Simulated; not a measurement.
**TiSb: response to strain**

Aim: deform TiSb (zz strain of -2 %) and compute stress, forces and field gradients with LAPW, PAW and all-electron datasets made for the crystal.

Program: an electronic-structure code. Level of theory: DFT LDA, scalar-relativistic. These are calculated values, not measurements.

### 1 The structure to begin with

The structure is hexagonal, space group P6_3/mmc (No. 194). Conventional cell: a = 4.103 Å, b = 4.103 Å, c = 6.284 Å, α = 90.00°, β = 90.00°, γ = 120.00°. Around Ti (site symmetry -3m) lie 6 Sb at 2.84 Å and 2 Ti at 3.14 Å. Sb (site symmetry -6m2) has 6 Ti at 2.84 Å in its first shell of neighbours.

Coordinates:

```cif
data_structure
_symmetry_space_group_name_H-M 'P6_3/mmc'
_symmetry_Int_Tables_number 194
_cell_length_a 4.1033
_cell_length_b 4.1033
_cell_length_c 6.2836
_cell_angle_alpha 90.000
_cell_angle_beta 90.000
_cell_angle_gamma 120.000
_cell_volume 91.62
loop_
_atom_site_label
_atom_site_type_symbol
_atom_site_symmetry_multiplicity
_atom_site_Wyckoff_symbol
_atom_site_fract_x
_atom_site_fract_y
_atom_site_fract_z
_atom_site_occupancy
Ti1 Ti 2 a 0.00000 0.00000 0.00000 1
Sb1 Sb 2 c 0.33333 0.66667 0.25000 1
```

The file gives the conventional cell by its symmetry; the runs use the cell typed in the input.

Atoms are numbered in the order of the input: Ti1, Ti2, Sb3, Sb4.

### 2 The deformed structure

Space group P6_3/mmc before, P6_3/mmc after.

### 3 All-electron LAPW

input.yaml

```yaml
crystal:
  lattice:
    - [4.1032991169, 0.0, 0.0]
    - [-2.0516495585, 3.5535612746, 0.0]
    - [0.0, 0.0, 6.157928]
  atoms:
    - { symbol: Ti, position: [0.0, 0.0, 0.0] }
    - { symbol: Ti, position: [0.0, 0.0, 0.5] }
    - { symbol: Sb, position: [0.3333333333, 0.6666666667, 0.25] }
    - { symbol: Sb, position: [0.6666666667, 0.3333333333, 0.75] }
kpoints:
  mp_grid: { grid: [12, 12, 7] }
  band_path:
    path:
      - [0.0, 0.0, 0.0]
      - [0.5, 0.0, 0.0]
      - [0.3333333333, 0.3333333333, 0.0]
      - [0.0, 0.0, 0.0]
      - [0.0, 0.0, 0.5]
      - [0.5, 0.0, 0.5]
      - [0.3333333333, 0.3333333333, 0.5]
      - [0.0, 0.0, 0.5]
      - [0.5, 0.0, 0.5]
    npoints: 5
scf:
  occupations: { method: fermi_dirac, width: 0.03 }
hamiltonian:
  xc: lda
  pseudopotentials: { kind: all_electron, lapw: { basis_error: 0.001 } }
output:
  forces: true
  stress: true
  eigenvalues: true
```

Started as:

```bash
> dft run input.yaml --threads 1 --pin off --max-ram 4096MiB --backend cpu --events-out ev --progress --plain --runs-dir out
```

Output (excerpt; [...] marks lines left out):

```text
LAPW: plane waves up to 7.839 Å⁻¹, error target 1.0e-3 eV per atom; small_component_spin mean_spin; Ti in spheres of 1.380 Å, 12 of its electrons in bands, Dirac shells []; Sb in spheres of 1.445 Å, 23 of its electrons in bands, Dirac shells []
[...]
Pseudopotentials: kind: all_electron
Pseudopotential: Ti, LAPW, valence charge 12, Koelling and Harmon's equation, gaussian nucleus
Pseudopotential: Sb, LAPW, valence charge 23, Koelling and Harmon's equation, gaussian nucleus
Functional definition: SPW92
[...]
Crystal: 4 atoms, lattice volume = 89.791 Å³
Basis set: ecut = 234.12062534782183 eV, 735 PW (Γ), exchange–correlation at level 2
Bands: 42, of which v1, the nominal top of the filled ones, is band 35 counted from 1 (34 counted from 0)
Symmetry: 24 space group operations
Space group: P63/mmc (ITA 194), of the structure as read, at distance tolerance 4.5e-5 Å
k-points: 76 of 1008
[...]
SCF iter   1: F=—  HF=-398809.865394 eV  |F-HF|=—  |Δ(HF+E_count)|=         —  Δρ=2.24e-2  dr2=6.41e-1  ethr=9.09e-4  ⟨swp⟩=2.1  Hψ=21843  notcnv=0
[...]
the basis was enlarged: its passes take 229.0 KiB over the memory plan, 1 of 1 planned eigensolver slots
[...]
SCF iter  10: F=-398809.490701 eV  HF=-398809.490701 eV  |F-HF|=2.85e-8  |Δ(HF+E_count)|=   7.29e-8  Δρ=5.49e-6  dr2=3.52e-8  ethr=4.87e-10  ⟨swp⟩=2.1  Hψ=9480  notcnv=0
[...]
NSCF: frozen V_eff on 41 k-points
SCF converged after 10 iterations
Free energy (F): -398809.490701 eV
[...]
E sigma→0 (E₀):  -398809.485572 eV
Entropy (-TS):   -0.010259 eV (-2.565 meV/atom)
Fermi energy:    13.659593 eV
[...]
--- Forces (eV/Å), atoms counted from 1 ---
  atom   1  Ti     0.00000000    -0.00000000    -0.00000000
  atom   2  Ti     0.00000000    -0.00000000     0.00000000
  atom   3  Sb    -0.00000000    -0.00000000     0.00000000
  atom   4  Sb     0.00000000     0.00000000     0.00000000
[...]
--- Stress (GPa, compression-positive) ---
       -7.140067       0.000000       0.000000
        0.000000      -7.140067       0.000000
        0.000000       0.000000      -6.423148
  P = ⅓ Tr σ = -6.9011 GPa (-69.011 kbar)
--- Band table (eV; the first three rows and the last of 76) ---
[...]
```

Wall time 66 s (1 thread of AMD EPYC 7R32 (Zen 2), shared host); peak memory 0.73 GiB.

Read from it: pressure -6.90 GPa; no gap.

### 4 Frozen-core PAW

input.yaml

```yaml
crystal:
  lattice:
    - [4.1032991169, 0.0, 0.0]
    - [-2.0516495585, 3.5535612746, 0.0]
    - [0.0, 0.0, 6.157928]
  atoms:
    - { symbol: Ti, position: [0.0, 0.0, 0.0] }
    - { symbol: Ti, position: [0.0, 0.0, 0.5] }
    - { symbol: Sb, position: [0.3333333333, 0.6666666667, 0.25] }
    - { symbol: Sb, position: [0.6666666667, 0.3333333333, 0.75] }
kpoints:
  mp_grid: { grid: [12, 12, 7] }
scf:
  occupations: { method: fermi_dirac, width: 0.03 }
hamiltonian:
  xc: lda
  pseudopotentials: { kind: paw }
output:
  forces: true
  stress: true
  eigenvalues: true
  efg: { contact_densities: true }
```

Started as:

```bash
> dft run input.yaml --threads 1 --pin off --max-ram 4096MiB --backend cpu --events-out ev --progress --plain --runs-dir out
```

Output (excerpt; [...] marks lines left out):

```text
Sb: output.efg is read without spin–orbit coupling, which moves field gradients at and beside such atoms by some per cent and up to a factor of two; PAW files take it under magnetization.noncollinear and magnetization.spin_orbit
[...]
Pseudopotentials: kind: paw
Pseudopotential: Ti, paw, valence charge 12, recommended cutoff 420 eV (normal)
Pseudopotential: Sb, paw, valence charge 15, recommended cutoff 420 eV (normal)
[... 1 set-up line as earlier in the session ...]
[...]
Crystal: 4 atoms, lattice volume = 89.791 Å³
Basis set: ecut = 420 eV, 1725 PW (Γ)
Bands: 33, of which v1, the nominal top of the filled ones, is band 27 counted from 1 (26 counted from 0)
[... 2 set-up lines as earlier in the session ...]
k-points: 76 of 1008
[...]
--- Stress (GPa, compression-positive) ---
       -7.156366       0.000000       0.000000
        0.000000      -7.156366       0.000000
        0.000000       0.000000      -6.437028
  P = ⅓ Tr σ = -6.9166 GPa (-69.166 kbar)
--- PAW observables at the nuclei: V_zz in 10²¹ V/m², potentials from the cell's mean, atoms counted from 1 ---
  atom   1  Ti V_zz =    -5.963655   η = 0.0000   by run symmetry: allowed
            electrostatic potential = -2530.292401 V   contact ρ = 56416.057785 e/Å³
  atom   2  Ti V_zz =    -5.963655   η = 0.0000   by run symmetry: allowed
            electrostatic potential = -2530.292401 V   contact ρ = 56416.057785 e/Å³
  atom   3  Sb V_zz =    +3.560029   η = 0.0000   by run symmetry: allowed
            electrostatic potential = -8411.513777 V   contact ρ = 1344712.905632 e/Å³
  atom   4  Sb V_zz =    +3.560029   η = 0.0000   by run symmetry: allowed
            electrostatic potential = -8411.513777 V   contact ρ = 1344712.905632 e/Å³
--- Band table (eV; the first three rows and the last of 76) ---
[...]
```

Run time: 10 s. Hardware: 1 thread of AMD EPYC 7R32 (Zen 2), shared host; peak memory 0.57 GiB.

Read from it: pressure -6.92 GPa; no gap; Vzz Ti1 -5.96 (η = 0.00), Sb3 3.56 (η = 0.00) (10²¹ V/m²).

### 5 All-electron PAW on datasets made for the crystal

Changes to input.yaml since step 4:

```diff
@@ -16,3 +16,3 @@
   xc: lda
-  pseudopotentials: { kind: paw }
+  pseudopotentials: { kind: all_electron, datasets: crystal }
 output:
```

Started as:

```bash
> dft run input.yaml --threads 1 --pin off --max-ram 4096MiB --backend cpu --events-out ev --progress --plain --runs-dir out
```

Output (excerpt; [...] marks lines left out):

```text
[...]
band count auto-derived: 39 (N_el = 54.0; filled up to band 27; 33 by the electrons, moments and atoms)
Sb: output.efg is read without spin–orbit coupling, which moves field gradients at and beside such atoms by some per cent and up to a factor of two; PAW files take it under magnetization.noncollinear and magnetization.spin_orbit
[...]
[... 1 set-up line as earlier in the session ...]
Pseudopotential: Ti, paw, valence charge 12, recommended cutoff 240 eV (normal), Koelling and Harmon's equation, gaussian nucleus
Pseudopotential: Sb, paw, valence charge 15, recommended cutoff 240 eV (normal), Koelling and Harmon's equation, gaussian nucleus
[... 1 set-up line as earlier in the session ...]
[...]
Crystal: 4 atoms, lattice volume = 89.791 Å³
Basis set: ecut = 240 eV, 735 PW (Γ)
Bands: 39, of which v1, the nominal top of the filled ones, is band 27 counted from 1 (26 counted from 0)
[...]
--- Stress (GPa, compression-positive) ---
       -7.139093      -0.000000       0.000000
        0.000000      -7.139093       0.000000
        0.000000       0.000000      -6.423159
  P = ⅓ Tr σ = -6.9004 GPa (-69.004 kbar)
--- PAW observables at the nuclei: V_zz in 10²¹ V/m², potentials from the cell's mean, atoms counted from 1 ---
  atom   1  Ti V_zz =    -6.064741   η = 0.0000   by run symmetry: allowed
            electrostatic potential = -2527.275555 V   contact ρ = 56462.588719 e/Å³
  atom   2  Ti V_zz =    -6.064741   η = 0.0000   by run symmetry: allowed
            electrostatic potential = -2527.275555 V   contact ρ = 56462.588719 e/Å³
  atom   3  Sb V_zz =    +3.599153   η = 0.0000   by run symmetry: allowed
            electrostatic potential = -8407.385839 V   contact ρ = 1344565.152638 e/Å³
  atom   4  Sb V_zz =    +3.599153   η = 0.0000   by run symmetry: allowed
            electrostatic potential = -8407.385839 V   contact ρ = 1344565.152638 e/Å³
--- Band table (eV; the first three rows and the last of 76) ---
[...]
```

Wall time 31 s (1 thread of AMD EPYC 7R32 (Zen 2), shared host); peak memory 0.86 GiB.

Read from it: pressure -6.90 GPa; no gap; Vzz Ti1 -6.06 (η = 0.00), Sb3 3.60 (η = 0.00) (10²¹ V/m²).

### 6 Side by side

Stress (GPa, compression positive):

| method | xx | yy | zz | yz | xz | xy |
| --- | --- | --- | --- | --- | --- | --- |
| LAPW | -7.14 | -7.14 | -6.42 | 0.00 | 0.00 | 0.00 |
| PAW | -7.16 | -7.16 | -6.44 | 0.00 | 0.00 | 0.00 |
| crystal datasets | -7.14 | -7.14 | -6.42 | 0.00 | 0.00 | 0.00 |

| method | pressure (GPa) | Vzz Ti1 (10²¹ V/m²) | Vzz Sb3 (10²¹ V/m²) | SCF cycles, by the record's count |
| --- | --- | --- | --- | --- |
| LAPW | -6.90 | – | – | 10 |
| PAW | -6.92 | -5.96 | 3.56 | 7 |
| crystal datasets | -6.90 | -6.06 | 3.60 | 11 |

### 7 Results

```
                                 quantity                                              value
                                 pressure  LAPW -6.90, PAW -6.92, crystal datasets -6.90 GPa
largest shear or deviatoric stress (LAPW)                                           0.48 GPa
```

What this shows: The largest part of the stress beyond the pressure is 0.48 GPa in size, in the zz component; the atoms are carried along and not relaxed. No run of the undeformed cell stands beside it, so pressure and stress hold what the given cell had before the change, as far as its symmetry allows. PAW: stress within 0.02 GPa of LAPW. Crystal datasets: stress within 0.01 GPa of LAPW. Spin-orbit coupling is left out, though the cell holds Sb; in elements this heavy it can shift bands and gaps by tenths of an eV.
